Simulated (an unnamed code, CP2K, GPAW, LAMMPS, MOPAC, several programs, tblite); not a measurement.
# Se: cheap methods against density-functional theory

Aim: run Se through methods of unlike cost and see what each gets.

Program: LAMMPS, MOPAC, tblite, CP2K, the unnamed code, GPAW (versions at each run). Level of theory: no spin polarisation, static lattice; gaps from single points on the cell relaxed beforehand with r²SCAN+rVV10. These are calculated values, not measurements.

2 further runs of the same task are left out: 2 that didn't finish.

### 1 The structure to begin with

The structure is trigonal, space group R-3 (No. 148). The conventional cell has a = 11.249 Å, b = 11.249 Å, c = 4.466 Å, α = 90.00°, β = 90.00°, γ = 120.00°. Se (site symmetry 1) has 2 Se at 2.37 Å in its first shell of neighbours.

Coordinates:

```
Se
1.0
     5.62475    3.24745    1.48853
    -5.62475    3.24745    1.48853
     0.00000   -6.49490    1.48853
Se
6
Cartesian
  0.6989 4.5012 2.4389
  3.5486 -2.8559 2.4389
  -4.2476 -1.6453 2.4389
  -0.6989 -4.5012 2.0267
  -3.5486 2.8559 2.0267
  4.2476 1.6453 2.0267
```

The structure type (database structure) is imposed and need not be the compound's stable one.

**Question.** The methods are CdTeSe.bop.table, CdTeZnSeHgS0.sw, PM6, PM7, GFN1-xTB (tblite), GFN2-xTB (tblite), PBE/DZVP, PBE/SZV, coarse PBE, GLLB-SC, PBE, r2SCAN. What gap does r2SCAN give on this cell, and which other methods (full PBE left aside) come nearest to r2SCAN and farthest in gap?

```
                                      quantity                               value
                                        r2SCAN                         gap 1.44 eV
gap: nearest and farthest of the other methods  PBE/SZV (-0.24 eV), PM6 (+3.26 eV)
```

In words: For the gap, of the 8 methods compared (full PBE left aside), PBE/SZV comes nearest to r2SCAN and PM6 is farthest. A minimal basis or a coarse cutoff and mesh shifts results by its own error, so closeness to r2SCAN can be chance. Cluster runs see only the k-points that fold onto the zone centre, so their gaps can miss the band edges. GLLB-SC is compared with its derivative discontinuity added. No r2SCAN modulus is at hand, so moduli aren't ranked. CPU cost: r2SCAN, 53 s. r2SCAN is a yardstick, not the truth: it usually gives gaps below the measured ones.

Hardware used for the timed runs behind this: 1 to 2 threads of Arm Neoverse V2. The hosts were shared, and the unnamed code was a development build.
